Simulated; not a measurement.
# Ti: energy over the lattice constants a and c, part 2 of 3

How does the energy of Ti (P6/mmm, No. 191; 3 atoms in the cell) change over two coordinates at once? A grid of runs gives the map.

DFT PBEsol, scalar-relativistic, plane waves, PAW.

## 4. Reference run

input.yaml reads:

```yaml
crystal:
  lattice:
    - [4.5149169756, 0.0, 0.0]
    - [-2.2574584878, 3.9100327969, 0.0]
    - [0.0, 0.0, 2.7983103216]
  atoms:
    - { symbol: Ti, position: [0.0, 0.0, 0.0] }
    - { symbol: Ti, position: [0.3333333333, 0.6666666667, 0.5] }
    - { symbol: Ti, position: [0.6666666667, 0.3333333333, 0.5] }
basis:
  ecutwfc: 520.0
kpoints:
  mp_grid: { grid: [12, 12, 14] }
hamiltonian:
  xc: pbesol
  pseudopotentials: { kind: paw, paw: { folder: soft_1 } }
scf:
  occupations: { method: gaussian, width: 0.15 }
output:
  forces: true
  stress: true
  eigenvalues: true
```

On the command line:

```sh
$ dft run input.yaml --threads 2 --pin off --max-ram 4096MiB --backend cpu --events-out ev --progress --plain --runs-dir out
```

What it wrote (excerpt; [...] marks lines left out):

```text
Warning: <dir> the record states the generating functional pbe (its physics header spells it `PBE`), which answers neither for hamiltonian.xc's functional nor for the pbesol family's — results may be inconsistent (PPs are generated against a specific XC)
Warning: RAYON_NUM_THREADS=2 ignored (pool sized by the plan → 2); use --threads N
[...]
Pseudopotentials: kind: paw
Pseudopotential: Ti, paw, valence charge 12, recommended cutoff 420 eV (normal), <dir>
Functional definition: PBEsol
[...]
Crystal: 3 atoms, lattice volume = 49.400 Å³
[...]
Free energy (F): -7421.762453 eV
[...]
E sigma→0 (E₀):  -7421.746760 eV
Entropy (-TS):   -0.031386 eV (-10.462 meV/atom)
Fermi energy:    13.886132 eV
[...]
--- Forces (eV/Å), atoms counted from 1 ---
  atom   1  Ti     0.00000000     0.00000000     0.00000000
  atom   2  Ti     0.00000000     0.00000000     0.00000000
  atom   3  Ti    -0.00000000    -0.00000000     0.00000000
[...]
--- Stress (GPa, compression-positive) ---
       -0.045670      -0.000000       0.000000
        0.000000      -0.045670       0.000000
        0.000000       0.000000       0.046600
  P = ⅓ Tr σ = -0.0149 GPa (-0.149 kbar)
--- Band table (eV; the first three rows and the last of 152) ---
[... band rows left out ...]
[...]
```

It took 3.7 s on 2 threads of Intel Xeon 6975P-C (Granite Rapids), shared host; peak memory 0.52 GiB.

## 5. The grid

The energy is mapped over the lattice constants a and c of the conventional cell.

First coordinate, lattice constant a (and b): 11 values from 4.380 to 4.650 Å. Second coordinate, lattice constant c: 11 values from 2.462 to 3.134 Å.

Nothing else is relaxed (symmetry fixes all fractional coordinates). Energies count from the relaxed crystal. Points are written as (first, second).

Of the runs on the grid, 8 are shown in the steps below; the others differ only in the two coordinates.

## 6. The run at (4.380 Å, 2.462 Å)

input.yaml: that of step 4 with these lines changed.

```diff
@@ -2,5 +2,5 @@
   lattice:
-    - [4.5149169756, 0.0, 0.0]
-    - [-2.2574584878, 3.9100327969, 0.0]
-    - [0.0, 0.0, 2.7983103216]
+    - [4.3795, 0.0, 0.0]
+    - [-2.18975, 3.7927582559, 0.0]
+    - [0.0, 0.0, 2.4625]
   atoms:
```

On the command line:

```sh
$ dft run input.yaml --threads 2 --pin off --max-ram 4096MiB --backend cpu --events-out ev --progress --plain --runs-dir out
```

What it wrote (excerpt; [...] marks lines left out):

```text
Warning: <dir> the record states the generating functional pbe (its physics header spells it `PBE`), which answers neither for hamiltonian.xc's functional nor for the pbesol family's — results may be inconsistent (PPs are generated against a specific XC)
Warning: RAYON_NUM_THREADS=2 ignored (pool sized by the plan → 2); use --threads N
[...]
[... 3 set-up lines as earlier in the session ...]
[...]
Crystal: 3 atoms, lattice volume = 40.903 Å³
[...]
Free energy (F): -7420.815429 eV
[...]
E sigma→0 (E₀):  -7420.788150 eV
Entropy (-TS):   -0.054557 eV (-18.186 meV/atom)
Fermi energy:    17.105463 eV
[...]
--- Forces (eV/Å), atoms counted from 1 ---
  atom   1  Ti     0.00000000     0.00000000     0.00000000
  atom   2  Ti     0.00000000     0.00000000     0.00000000
  atom   3  Ti     0.00000000    -0.00000000     0.00000000
[...]
--- Stress (GPa, compression-positive) ---
       25.745982       0.000000       0.000000
        0.000000      25.745982       0.000000
        0.000000       0.000000      44.096044
  P = ⅓ Tr σ = 31.8627 GPa (318.627 kbar)
--- Band table (eV; the first three rows and the last of 152) ---
[... band rows left out ...]
[...]
```

It took 2.8 s on 2 threads of Intel Xeon 6975P-C (Granite Rapids), shared host; peak memory 0.49 GiB.

On the map this point reads 316 meV/atom.

## 7. The run at (4.407 Å, 2.865 Å)

input.yaml: that of step 6 with these lines changed.

```diff
@@ -2,5 +2,5 @@
   lattice:
-    - [4.3795, 0.0, 0.0]
-    - [-2.18975, 3.7927582559, 0.0]
-    - [0.0, 0.0, 2.4625]
+    - [4.4066, 0.0, 0.0]
+    - [-2.2033, 3.8162275443, 0.0]
+    - [0.0, 0.0, 2.8655]
   atoms:
```

On the command line:

```sh
$ dft run input.yaml --threads 2 --pin off --max-ram 4096MiB --backend cpu --events-out ev --progress --plain --runs-dir out
```

What it wrote (excerpt; [...] marks lines left out):

```text
Warning: <dir> the record states the generating functional pbe (its physics header spells it `PBE`), which answers neither for hamiltonian.xc's functional nor for the pbesol family's — results may be inconsistent (PPs are generated against a specific XC)
Warning: RAYON_NUM_THREADS=2 ignored (pool sized by the plan → 2); use --threads N
[...]
[... 3 set-up lines as earlier in the session ...]
[...]
Crystal: 3 atoms, lattice volume = 48.188 Å³
[...]
Free energy (F): -7421.708296 eV
[...]
E sigma→0 (E₀):  -7421.693009 eV
Entropy (-TS):   -0.030575 eV (-10.192 meV/atom)
Fermi energy:    14.338014 eV
[...]
--- Forces (eV/Å), atoms counted from 1 ---
  atom   1  Ti     0.00000000    -0.00000000     0.00000000
  atom   2  Ti     0.00000000     0.00000000     0.00000000
  atom   3  Ti    -0.00000000    -0.00000000     0.00000000
[...]
--- Stress (GPa, compression-positive) ---
        5.930820       0.000000       0.000000
        0.000000       5.930820       0.000000
        0.000000       0.000000      -3.051564
  P = ⅓ Tr σ = 2.9367 GPa (29.367 kbar)
--- Band table (eV; the first three rows and the last of 152) ---
[... band rows left out ...]
[...]
```

It took 3.5 s on 2 threads of Intel Xeon 6975P-C (Granite Rapids), shared host; peak memory 0.52 GiB.

On the map this point reads 18 meV/atom.

## 8. A further run, with the input changed

input.yaml: that of step 7 with these lines changed.

```diff
@@ -16,7 +16,9 @@
   pseudopotentials: { kind: paw, paw: { folder: soft_1 } }
+  hubbard: { sites: [{ species: Ti, l: d, u_eff: 20.0 }] }
 scf:
   occupations: { method: gaussian, width: 0.15 }
+  max_iter: 60
 output:
   forces: true
+  eigenvalues: true
   stress: true
-  eigenvalues: true
```

On the command line:

```sh
$ dft run input.yaml --threads 2 --pin off --max-ram 4096MiB --backend cpu --events-out ev --progress --plain --runs-dir out
```

What it wrote (excerpt; [...] marks lines left out):

```text
Warning: <dir> the record states the generating functional pbe (its physics header spells it `PBE`), which answers neither for hamiltonian.xc's functional nor for the pbesol family's — results may be inconsistent (PPs are generated against a specific XC)
Warning: RAYON_NUM_THREADS=2 ignored (pool sized by the plan → 2); use --threads N
Ti: projections on atomic orbitals take those of the free atom [Ne] 3s2 3p6 3d2 4s2, of charge +0.00 (hamiltonian.pseudopotentials.projection_atoms); the dataset's partial waves leave at most 4.5e-7 of an orbital's norm unspanned inside its sphere
[...]
E sigma→0 (E₀):  -7377.124353 eV
Entropy (-TS):   -0.017131 eV (-5.710 meV/atom)
Fermi energy:    14.620432 eV
[...]
--- Forces (eV/Å), atoms counted from 1 ---
  atom   1  Ti     0.00000000     0.00000000     0.00000000
  atom   2  Ti    -0.00000000     0.00000000     0.00000000
  atom   3  Ti    -0.00000000    -0.00000000     0.00000000
[...]
--- Stress (GPa, compression-positive) ---
       64.498109       0.000000       0.000000
       -0.000000      64.498109       0.000000
        0.000000       0.000000      79.962336
  P = ⅓ Tr σ = 69.6529 GPa (696.529 kbar)
--- Band table (eV; the first three rows and the last of 152) ---
[... band rows left out ...]
[...]
Occupation matrices written to <dir>
```

Run time: 8.6 s. Hardware: 2 threads of Intel Xeon 6975P-C (Granite Rapids), shared host; peak memory 0.67 GiB.

## 9. A look at that input

The run converged and reported no error, with warnings (filled band counts differ across k points, pseudo functional mismatch). It gives a pressure of 70 GPa, far from the sound run.

Look at the input: hamiltonian.hubbard.sites is [{species: Ti, l: d, u_eff: 20.0}]. The U is far outside the few eV that correlated shells need; it reshapes the shell's occupations.

To undo it: delete hamiltonian.hubbard.sites.

| run | ending | energy change | pressure (GPa) | gap (eV) | force (eV/Å) | cycles | time |
| --- | --- | --- | --- | --- | --- | --- | --- |
| step 7 | converged | 0 | 2.9 | 0.00 | 0.00 | 8 | 3.5 s |
| altered | converged | +14.86 eV/atom (Hubbard term changed: no physical gain or loss) | 69.7 | 0.00 | 0.00 | 17 | 8.6 s |

Changing the Hubbard U moves the energy by +14.86 eV/atom, and the pressure goes from 2.9 to 69.7 GPa. The U term adds an energy of its own, so the shift says nothing about which run is better. Cost: 17 SCF cycles against 8, 8.6 s against 3.5 s.

## 10. The run at (4.623 Å, 2.865 Å)

input.yaml: that of step 7 with these lines changed.

```diff
@@ -2,4 +2,4 @@
   lattice:
-    - [4.4066, 0.0, 0.0]
-    - [-2.2033, 3.8162275443, 0.0]
+    - [4.6233, 0.0, 0.0]
+    - [-2.31165, 4.0038952493, 0.0]
     - [0.0, 0.0, 2.8655]
```

On the command line:

```sh
$ dft run input.yaml --threads 2 --pin off --max-ram 4096MiB --backend cpu --events-out ev --progress --plain --runs-dir out
```

What it wrote (excerpt; [...] marks lines left out):

```text
[...]
SCF converged after 8 iterations
Free energy (F): -7421.671808 eV
[...]
E sigma→0 (E₀):  -7421.655665 eV
Entropy (-TS):   -0.032285 eV (-10.762 meV/atom)
Fermi energy:    12.761771 eV
[...]
--- Forces (eV/Å), atoms counted from 1 ---
  atom   1  Ti     0.00000000    -0.00000000     0.00000000
  atom   2  Ti     0.00000000     0.00000000     0.00000000
  atom   3  Ti    -0.00000000     0.00000000    -0.00000000
[...]
--- Stress (GPa, compression-positive) ---
       -7.428187       0.000000       0.000000
        0.000000      -7.428187      -0.000000
        0.000000      -0.000000      -7.743307
  P = ⅓ Tr σ = -7.5332 GPa (-75.332 kbar)
--- Band table (eV; the first three rows and the last of 152) ---
[... band rows left out ...]
[...]
```

It took 3 s on 2 threads of Intel Xeon 6975P-C (Granite Rapids), shared host; peak memory 0.52 GiB.

That is 30 meV/atom from the zero.

## 11. Grid point (4.488 Å, 2.798 Å)

input.yaml: that of step 10 with these lines changed.

```diff
@@ -2,5 +2,5 @@
   lattice:
-    - [4.6233, 0.0, 0.0]
-    - [-2.31165, 4.0038952493, 0.0]
-    - [0.0, 0.0, 2.8655]
+    - [4.4878, 0.0, 0.0]
+    - [-2.2439, 3.8865488071, 0.0]
+    - [0.0, 0.0, 2.7983103216]
   atoms:
```

On the command line:

```sh
$ dft run input.yaml --threads 2 --pin off --max-ram 4096MiB --backend cpu --events-out ev --progress --plain --runs-dir out
```

What it wrote (excerpt; [...] marks lines left out):

```text
Warning: <dir> the record states the generating functional pbe (its physics header spells it `PBE`), which answers neither for hamiltonian.xc's functional nor for the pbesol family's — results may be inconsistent (PPs are generated against a specific XC)
Warning: RAYON_NUM_THREADS=2 ignored (pool sized by the plan → 2); use --threads N
[...]
[... 3 set-up lines as earlier in the session ...]
[...]
Crystal: 3 atoms, lattice volume = 48.808 Å³
[...]
Free energy (F): -7421.759297 eV
[...]
E sigma→0 (E₀):  -7421.743635 eV
Entropy (-TS):   -0.031324 eV (-10.441 meV/atom)
Fermi energy:    14.090538 eV
[...]
--- Forces (eV/Å), atoms counted from 1 ---
  atom   1  Ti    -0.00000000     0.00000000     0.00000000
  atom   2  Ti     0.00000000     0.00000000     0.00000000
  atom   3  Ti     0.00000000    -0.00000000     0.00000000
[...]
--- Stress (GPa, compression-positive) ---
        1.770124      -0.000000       0.000000
       -0.000000       1.770124       0.000000
        0.000000       0.000000       0.760800
  P = ⅓ Tr σ = 1.4337 GPa (14.337 kbar)
--- Band table (eV; the first three rows and the last of 152) ---
[... band rows left out ...]
[...]
```

It took 3.7 s on 2 threads of Intel Xeon 6975P-C (Granite Rapids), shared host; peak memory 0.52 GiB.

Energy on the map's scale: 1.1 meV/atom.

## 12. The run at (4.569 Å, 3.134 Å)

input.yaml: that of step 11 with these lines changed.

```diff
@@ -2,5 +2,5 @@
   lattice:
-    - [4.4878, 0.0, 0.0]
-    - [-2.2439, 3.8865488071, 0.0]
-    - [0.0, 0.0, 2.7983103216]
+    - [4.5691, 0.0, 0.0]
+    - [-2.28455, 3.9569566724, 0.0]
+    - [0.0, 0.0, 3.1341]
   atoms:
```

On the command line:

```sh
$ dft run input.yaml --threads 2 --pin off --max-ram 4096MiB --backend cpu --events-out ev --progress --plain --runs-dir out
```

What it wrote (excerpt; [...] marks lines left out):

```text
[...]
SCF converged after 9 iterations
Free energy (F): -7421.260090 eV
[...]
E sigma→0 (E₀):  -7421.239564 eV
Entropy (-TS):   -0.041053 eV (-13.684 meV/atom)
Fermi energy:    11.840937 eV
[...]
--- Forces (eV/Å), atoms counted from 1 ---
  atom   1  Ti    -0.00000000     0.00000000     0.00000000
  atom   2  Ti     0.00000000     0.00000000     0.00000000
  atom   3  Ti     0.00000000    -0.00000000     0.00000000
[...]
--- Stress (GPa, compression-positive) ---
       -7.913196       0.000000       0.000000
        0.000000      -7.913196       0.000000
        0.000000       0.000000     -21.483673
  P = ⅓ Tr σ = -12.4367 GPa (-124.367 kbar)
--- Band table (eV; the first three rows and the last of 152) ---
[... band rows left out ...]
[...]
```

Wall time 4.2 s (2 threads of Intel Xeon 6975P-C (Granite Rapids), shared host); peak memory 0.53 GiB.

That is 167 meV/atom from the zero.

## 13. Variant: dispersion d4, ecutwfc left out

input.yaml: that of step 12 with these lines changed.

```diff
@@ -4,3 +4,3 @@
     - [-2.28455, 3.9569566724, 0.0]
-    - [0.0, 0.0, 3.1341]
+    - [0.0, 0.0, 2.9382]
   atoms:
@@ -9,4 +9,2 @@
     - { symbol: Ti, position: [0.6666666667, 0.3333333333, 0.5] }
-basis:
-  ecutwfc: 520.0
 kpoints:
@@ -16,2 +14,3 @@
   pseudopotentials: { kind: paw, paw: { folder: soft_1 } }
+  dispersion: d4
 scf:
@@ -20,3 +19,3 @@
   forces: true
+  eigenvalues: true
   stress: true
-  eigenvalues: true
```

On the command line:

```sh
$ dft run input.yaml --threads 2 --pin off --max-ram 4096MiB --backend cpu --events-out ev --progress --plain --runs-dir out
```

What it wrote (excerpt; [...] marks lines left out):

```text
Warning: <dir> the record states the generating functional pbe (its physics header spells it `PBE`), which answers neither for hamiltonian.xc's functional nor for the pbesol family's — results may be inconsistent (PPs are generated against a specific XC)
Warning: RAYON_NUM_THREADS=2 ignored (pool sized by the plan → 2); use --threads N
[...]
[... 3 set-up lines as earlier in the session ...]
[...]
Crystal: 3 atoms, lattice volume = 53.122 Å³
[...]
Free energy (F): -7421.982679 eV
[...]
E sigma→0 (E₀):  -7421.965712 eV
Entropy (-TS):   -0.033934 eV (-11.311 meV/atom)
Fermi energy:    12.773214 eV
[...]
--- Forces (eV/Å), atoms counted from 1 ---
  atom   1  Ti     0.00000000    -0.00000000     0.00000000
  atom   2  Ti    -0.00000000     0.00000000     0.00000000
  atom   3  Ti     0.00000000    -0.00000000     0.00000000
[...]
--- Stress (GPa, compression-positive) ---
       -6.578880      -0.000000       0.000000
        0.000000      -6.578880       0.000000
        0.000000       0.000000     -12.960224
  P = ⅓ Tr σ = -8.7060 GPa (-87.060 kbar)
--- Band table (eV; the first three rows and the last of 152) ---
[... band rows left out ...]
[...]
```

Run time: 3.1 s. Hardware: 2 threads of Intel Xeon 6975P-C (Granite Rapids), shared host; peak memory 0.48 GiB.

| run | ending | energy change | pressure (GPa) | gap (eV) | force (eV/Å) | cycles | time |
| --- | --- | --- | --- | --- | --- | --- | --- |
| step 12 | converged | 0 | -12.4 | 0.00 | 0.00 | 9 | 4.2 s |
| variant | converged | -240.9 meV/atom (dispersion and other settings together) (other cell) | -8.7 | 0.00 | 0.00 | 8 | 3.1 s |

Changing the dispersion term, cutoff and cell moves the energy by -240.9 meV/atom, and the pressure goes from -12.4 to -8.7 GPa. More than one kind of setting changed, and this run alone doesn't tell their shares apart.

## 14. The run at (4.434 Å, 2.530 Å)

input.yaml: that of step 12 with these lines changed.

```diff
@@ -2,5 +2,5 @@
   lattice:
-    - [4.5691, 0.0, 0.0]
-    - [-2.28455, 3.9569566724, 0.0]
-    - [0.0, 0.0, 3.1341]
+    - [4.4336, 0.0, 0.0]
+    - [-2.2168, 3.8396102302, 0.0]
+    - [0.0, 0.0, 2.5297]
   atoms:
```

On the command line:

```sh
$ dft run input.yaml --threads 2 --pin off --max-ram 4096MiB --backend cpu --events-out ev --progress --plain --runs-dir out
```

What it wrote (excerpt; [...] marks lines left out):

```text
[...]
SCF converged after 7 iterations
Free energy (F): -7421.222094 eV
[...]
E sigma→0 (E₀):  -7421.199686 eV
Entropy (-TS):   -0.044815 eV (-14.938 meV/atom)
Fermi energy:    16.136746 eV
[...]
--- Forces (eV/Å), atoms counted from 1 ---
  atom   1  Ti     0.00000000    -0.00000000     0.00000000
  atom   2  Ti    -0.00000000     0.00000000     0.00000000
  atom   3  Ti    -0.00000000    -0.00000000     0.00000000
[...]
--- Stress (GPa, compression-positive) ---
       15.400520       0.000000      -0.000000
        0.000000      15.400520      -0.000000
       -0.000000      -0.000000      34.021614
  P = ⅓ Tr σ = 21.6076 GPa (216.076 kbar)
--- Band table (eV; the first three rows and the last of 152) ---
[... band rows left out ...]
[...]
```

Run time: 2.8 s. Hardware: 2 threads of Intel Xeon 6975P-C (Granite Rapids), shared host; peak memory 0.49 GiB.

On the map this point reads 180 meV/atom.

## 15. Grid point (4.569 Å, 2.664 Å)

input.yaml: that of step 14 with these lines changed.

```diff
@@ -2,5 +2,5 @@
   lattice:
-    - [4.4336, 0.0, 0.0]
-    - [-2.2168, 3.8396102302, 0.0]
-    - [0.0, 0.0, 2.5297]
+    - [4.5691, 0.0, 0.0]
+    - [-2.28455, 3.9569566724, 0.0]
+    - [0.0, 0.0, 2.664]
   atoms:
```

On the command line:

```sh
$ dft run input.yaml --threads 2 --pin off --max-ram 4096MiB --backend cpu --events-out ev --progress --plain --runs-dir out
```

What it wrote (excerpt; [...] marks lines left out):

```text
[...]
SCF converged after 8 iterations
Free energy (F): -7421.668992 eV
[...]
E sigma→0 (E₀):  -7421.652121 eV
Entropy (-TS):   -0.033741 eV (-11.247 meV/atom)
Fermi energy:    14.207200 eV
[...]
--- Forces (eV/Å), atoms counted from 1 ---
  atom   1  Ti     0.00000000     0.00000000     0.00000000
  atom   2  Ti     0.00000000     0.00000000     0.00000000
  atom   3  Ti     0.00000000    -0.00000000     0.00000000
[...]
--- Stress (GPa, compression-positive) ---
       -0.644954       0.000000       0.000000
        0.000000      -0.644954       0.000000
        0.000000       0.000000      12.264849
  P = ⅓ Tr σ = 3.6583 GPa (36.583 kbar)
--- Band table (eV; the first three rows and the last of 152) ---
[... band rows left out ...]
[...]
```

Wall time 3.5 s (2 threads of Intel Xeon 6975P-C (Granite Rapids), shared host); peak memory 0.5 GiB.

Energy on the map's scale: 31 meV/atom.

## 16. The run at (4.407 Å, 3.067 Å)

input.yaml: that of step 15 with these lines changed.

```diff
@@ -2,5 +2,5 @@
   lattice:
-    - [4.5691, 0.0, 0.0]
-    - [-2.28455, 3.9569566724, 0.0]
-    - [0.0, 0.0, 2.664]
+    - [4.4066, 0.0, 0.0]
+    - [-2.2033, 3.8162275443, 0.0]
+    - [0.0, 0.0, 3.0669]
   atoms:
```

On the command line:

```sh
$ dft run input.yaml --threads 2 --pin off --max-ram 4096MiB --backend cpu --events-out ev --progress --plain --runs-dir out
```

What it wrote (excerpt; [...] marks lines left out):

```text
[...]
SCF converged after 9 iterations
Free energy (F): -7421.489319 eV
[...]
E sigma→0 (E₀):  -7421.470871 eV
Entropy (-TS):   -0.036897 eV (-12.299 meV/atom)
Fermi energy:    13.257513 eV
[...]
--- Forces (eV/Å), atoms counted from 1 ---
  atom   1  Ti     0.00000000    -0.00000000     0.00000000
  atom   2  Ti    -0.00000000     0.00000000     0.00000000
  atom   3  Ti    -0.00000000     0.00000000     0.00000000
[...]
--- Stress (GPa, compression-positive) ---
        1.259076       0.000000       0.000000
       -0.000000       1.259076       0.000000
        0.000000       0.000000     -16.287977
  P = ⅓ Tr σ = -4.5899 GPa (-45.899 kbar)
--- Band table (eV; the first three rows and the last of 152) ---
[... band rows left out ...]
[...]
```

Wall time 3.9 s (2 threads of Intel Xeon 6975P-C (Granite Rapids), shared host); peak memory 0.52 GiB.

On the map this point reads 91 meV/atom.

(Part 2 of 3 ends here.)
